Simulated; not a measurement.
**GaH3+ (doublet): correlated methods under varied settings**

What do other methods and options give for GaH3+ (doublet) at this geometry, and how long do they take?

Method: the settings change from run to run; program: unnamed code, Gaussian basis.

16 further runs of the same task are left out: 6 for a known fault of the program, 4 that didn't finish, 6 set aside as unsound or not needed.

## 1. What is computed

The geometry is a PBE0/def2-TZVP stationary point (not a proven minimum). No spin-orbit coupling is included. The filled d shell of Ga may be among the frozen orbitals whatever the setting's name suggests; the logs give the count.

4 atoms, charge 1, spin multiplicity 2.

Atoms are counted from 1 here; the program's logs count them from 0.

Bond lengths: Ga1–H3 1.532 Å, Ga1–H4 1.532 Å. Angles: H3–Ga1–H4 170.9°.

## 2. NEVPT2(3,5)/cc-pVDZ

Input file in.yaml:

```yaml
crystal:
  periodic: [false, false, false]
  atoms:
    - {symbol: Ga, position_ang: [0.000000, 0.025333, 0.000000]}
    - {symbol: H, position_ang: [0.000000, -2.047258, 0.000000]}
    - {symbol: H, position_ang: [0.000000, 0.147438, -1.527170]}
    - {symbol: H, position_ang: [0.000000, 0.147438, 1.527170]}
basis:
  gaussian: {orbitals: cc-pVDZ}
total_charge: 1
magnetization: {spin_polarized: false, initial_magnetization: 1}
correlation: {method: sc_nevpt2, electrons: outside_noble_gas, active_space: {window: {electrons: 3, orbitals: 5}}}
scf: {lower_state_search: full}
```

The run is started by

```sh
dft run in.yaml --threads 1 --pin off --events-out ev --progress --plain --max-ram 2393MiB
```

Standard output:

```text
Functional definition: HF
  name "HF"
  cite "Fock, Z. Phys. 61, 126 (1930) doi:10.1007/BF01340294"
  parent pbe
  exchange = exact_x
  correlation = 0
450 factors; integrals over basis functions are off by at most 1.4e-3 eV
mean field evaluation 1: about -52369.7408 eV, gradient 8.2e0 eV
mean field evaluation 2: about -52369.7467 eV, gradient 8.2e0 eV
mean field evaluation 4: about -52370.6279 eV, gradient 4.9e-1 eV
mean field evaluation 8: about -52370.6291 eV, gradient 1.6e-4 eV
mean field evaluation 16: about -52369.0308 eV, gradient 1.1e1 eV
mean field evaluation 32: about -52370.6276 eV, gradient 3.7e-1 eV
mean field -52370.62913601 eV, -1924.5851226610 hartree, gradient 6.1e-7 eV, S^2 0.750000; 3 other end points of the search recorded, 0 dependent functions left out
reference -52370.62913601 eV, -1924.5851226610 hartree; 17, 16 occupied and 25, 26 virtual orbitals, 450 factors
state -52371.32723867 eV, -1924.6107774604 hartree
state -52371.32723867 eV, -1924.6107774604 hartree; corrected -52372.14620630 eV, -1924.6408739658 hartree
Total energy: -52372.14620630 eV, -1924.6408739658 hartree
```

It took 1.7 s on 1 thread of Arm Neoverse V2, shared host.

From the report: 28 determinants; active occupations 1.96, 1.00, 0.02, 0.01, 0.01.

## 3. BCCD/aug-cc-pVDZ

Input file in.yaml:

```yaml
crystal:
  periodic: [false, false, false]
  atoms:
    - {symbol: Ga, position_ang: [0.000000, 0.025333, 0.000000]}
    - {symbol: H, position_ang: [0.000000, -2.047258, 0.000000]}
    - {symbol: H, position_ang: [0.000000, 0.147438, -1.527170]}
    - {symbol: H, position_ang: [0.000000, 0.147438, 1.527170]}
basis:
  gaussian: {orbitals: aug-cc-pVDZ}
total_charge: 1
magnetization: {spin_polarized: false, initial_magnetization: 1}
hamiltonian: {xc: {name: PBE0}}
correlation: {method: bccd, electrons: outside_noble_gas}
accuracy: high
```

The command is unchanged.

Standard output, shortened:

```text
Functional definition: PBE0
  name "PBE0"
  cite "Adamo & Barone, J. Chem. Phys. 110, 6158 (1999) doi:10.1063/1.478522"
  cite "Perdew, Burke & Ernzerhof, Phys. Rev. Lett. 77, 3865 (1996) doi:10.1103/PhysRevLett.77.3865"
  parent pbe
[...]
1245 factors; integrals over basis functions are off by at most 4.4e-9 eV
[...]
mean field -52407.78333983 eV, -1925.9505144673 hartree, gradient 2.5e-8 eV, S^2 0.750000; 0 other end points of the search recorded, 0 dependent functions left out
[...]
14 core orbitals not correlated: weight in the atoms' cores, before any rotation towards them, 0.996 or more for the frozen orbitals, at most 0.001 for the correlated occupied ones
reference -52370.30134190 eV, -1924.5730764497 hartree; 3, 2 occupied and 46, 47 virtual orbitals, 1245 factors
second order -1.53720374 eV of doubles, -0.16046418 eV of singles
cycle   1  -2.02705979 eV  change   -3.3e-1 eV  update   4.4e-2
[...]
cycle  21  -2.15855310 eV  change  -2.2e-10 eV  update  3.9e-10
Total energy: -52372.45989500 eV, -1924.6524018129 hartree
```

Wall time 7.5 s (1 thread of Arm Neoverse V2, shared host); peak memory 0.32 GiB.

From the report: correlation -2.1586 eV; largest double amplitude 0.05.

## 4. CCSD(T) on ROHF/def2-SVP

in.yaml: that of step 3 with these lines changed.

```diff
@@ -8,7 +8,5 @@
 basis:
-  gaussian: {orbitals: aug-cc-pVDZ}
+  gaussian: {orbitals: def2-SVP}
 total_charge: 1
 magnetization: {spin_polarized: false, initial_magnetization: 1}
-hamiltonian: {xc: {name: PBE0}}
-correlation: {method: bccd, electrons: outside_noble_gas}
-accuracy: high
+correlation: {method: ccsd_t, electrons: all}
```

Same command.

Standard output, shortened:

```text
Functional definition: HF
  name "HF"
  cite "Fock, Z. Phys. 61, 126 (1930) doi:10.1007/BF01340294"
  parent pbe
[...]
476 factors; integrals over basis functions are off by at most 1.5e-3 eV
[...]
mean field -52364.75402603 eV, -1924.3692163516 hartree, gradient 7.5e-7 eV, S^2 0.750000; 0 other end points of the search recorded, 0 dependent functions left out
reference -52364.75402603 eV, -1924.3692163516 hartree; 17, 16 occupied and 30, 31 virtual orbitals, 476 factors
second order -6.45310504 eV of doubles, -0.00935353 eV of singles
cycle   1  -5.97725016 eV  change    4.9e-1 eV  update   8.0e-2
[...]
cycle  10  -6.37620626 eV  change    2.2e-5 eV  update   1.1e-5
perturbative correction -0.20835321 eV, -0.0076568392 hartree
Total energy: -52371.33858550 eV, -1924.6111944489 hartree
```

It took 3 s on 1 thread of Arm Neoverse V2, shared host.

From the report: correlation -6.5846 eV; T1 0.010; largest double amplitude 0.06.

## 5. CCSDT(Q) on UHF/def2-SVPD

in.yaml: that of step 4 with these lines changed.

```diff
@@ -8,5 +8,6 @@
 basis:
-  gaussian: {orbitals: def2-SVP}
+  gaussian: {orbitals: def2-SVPD}
 total_charge: 1
-magnetization: {spin_polarized: false, initial_magnetization: 1}
-correlation: {method: ccsd_t, electrons: all}
+magnetization: {spin_polarized: true, initial_magnetization: 1}
+correlation: {method: ccsdt_q, electrons: outside_noble_gas}
+accuracy: high
```

The command is unchanged.

Standard output, shortened:

```text
Functional definition: HF
  name "HF"
  cite "Fock, Z. Phys. 61, 126 (1930) doi:10.1007/BF01340294"
  parent pbe
[...]
1178 factors; integrals over basis functions are off by at most 4.4e-9 eV
[...]
mean field -52364.83189335 eV, -1924.3720779229 hartree, gradient 2.9e-8 eV, S^2 0.752881; 0 other end points of the search recorded, 0 dependent functions left out
14 core orbitals not correlated: weight in the atoms' cores, before any rotation towards them, 0.997 or more for the frozen orbitals, at most 0.001 for the correlated occupied ones
reference -52364.83189335 eV, -1924.3720779229 hartree; 3, 2 occupied and 45, 46 virtual orbitals, 1178 factors
second order -1.45851267 eV of doubles, -0.00000000 eV of singles
cycle   1  -1.78398117 eV  change   -3.3e-1 eV  update   4.8e-2
[...]
cycle  23  -1.97260061 eV  change   6.3e-11 eV  update  5.4e-10
perturbative correction -0.00057450 eV, -0.0000211124 hartree
Total energy: -52366.80506846 eV, -1924.4445907705 hartree
```

Wall time 19 s (1 thread of Arm Neoverse V2, shared host); peak memory 0.35 GiB.

From the report: ⟨S²⟩ of the determinant 0.753 (pure doublet: 0.75); correlation -1.9732 eV; T1 0.014; largest double amplitude 0.05.

## 6. CCSDT on ROHF/6-31G*

Input file in.yaml:

```yaml
crystal:
  periodic: [false, false, false]
  atoms:
    - {symbol: Ga, position_ang: [0.000000, 0.025333, 0.000000]}
    - {symbol: H, position_ang: [0.000000, -2.047258, 0.000000]}
    - {symbol: H, position_ang: [0.000000, 0.147438, -1.527170]}
    - {symbol: H, position_ang: [0.000000, 0.147438, 1.527170]}
basis:
  gaussian: {orbitals: "6-31G*", fitting: {mean_field: def2-universal-jkfit}}
total_charge: 1
magnetization: {spin_polarized: false, initial_magnetization: 1}
correlation: {method: ccsdt, electrons: valence, diis_vectors: 12}
output: {forces: true}
```

The command is unchanged.

Standard output, shortened:

```text
Functional definition: HF
  name "HF"
  cite "Fock, Z. Phys. 61, 126 (1930) doi:10.1007/BF01340294"
  parent pbe
[...]
320 factors; integrals over basis functions are off by at most 1.3e-1 eV
[...]
mean field -52363.66871637 eV, -1924.3293319570 hartree, gradient 1.5e-6 eV, S^2 0.750000; 0 other end points of the search recorded, 0 dependent functions left out
[...]
9 core orbitals not correlated: weight in the atoms' cores, before any rotation towards them, 1.000 or more for the frozen orbitals, at most 0.000 for the correlated occupied ones
reference -52363.66871637 eV, -1924.3293319570 hartree; 8, 7 occupied and 24, 25 virtual orbitals, 320 factors
second order -6.22733833 eV of doubles, -0.00777028 eV of singles
cycle   1  -5.77210285 eV  change    4.6e-1 eV  update   7.9e-2
[...]
cycle  14  -6.24457602 eV  change   -5.2e-7 eV  update   1.7e-6
[...]
Total energy: -52369.91329239 eV, -1924.5588158932 hartree
Atom 0 at     0.000000     0.025333     0.000000 Å, force     0.000000     0.178292    -0.000000 eV/Å
Atom 1 at     0.000000    -2.047258     0.000000 Å, force    -0.000000    -0.224647     0.000000 eV/Å
Atom 2 at     0.000000     0.147438    -1.527170 Å, force    -0.000000     0.023178    -0.354382 eV/Å
Atom 3 at     0.000000     0.147438     1.527170 Å, force    -0.000000     0.023178     0.354382 eV/Å
Dipole moment:    -0.000000    -0.180084    -0.000000 e Å
```

Wall time 70 s (1 thread of Arm Neoverse V2, shared host); peak memory 1.4 GiB.

From the report: correlation -6.2446 eV; T1 0.015; largest double amplitude 0.07.

## 7. The runs in one table

```tsv
level	correlated	functions	energy (eV)	time
NEVPT2(3,5)/cc-pVDZ	outside noble gas	42	-52372.1462	1.7 s
BCCD/aug-cc-pVDZ (on PBE0 orbitals)	outside noble gas	63	-52372.4599	7.5 s
CCSD(T) on ROHF/def2-SVP	all	47	-52371.3386	3 s
CCSDT(Q) on UHF/def2-SVPD	outside noble gas	62	-52366.8051	19 s
CCSDT on ROHF/6-31G*	valence	41	-52369.9133	70 s
```

## 8. Results

```
quantity                       value
    runs                           5
quickest  NEVPT2(3,5)/cc-pVDZ, 1.7 s
 slowest  CCSDT on ROHF/6-31G*, 70 s
```

Total energies in different bases, with other cores or another treatment of relativity can't be set against each other. CCSDT on ROHF/6-31G* took 41 times as long as NEVPT2(3,5)/cc-pVDZ; the jobs differ in more than the method.
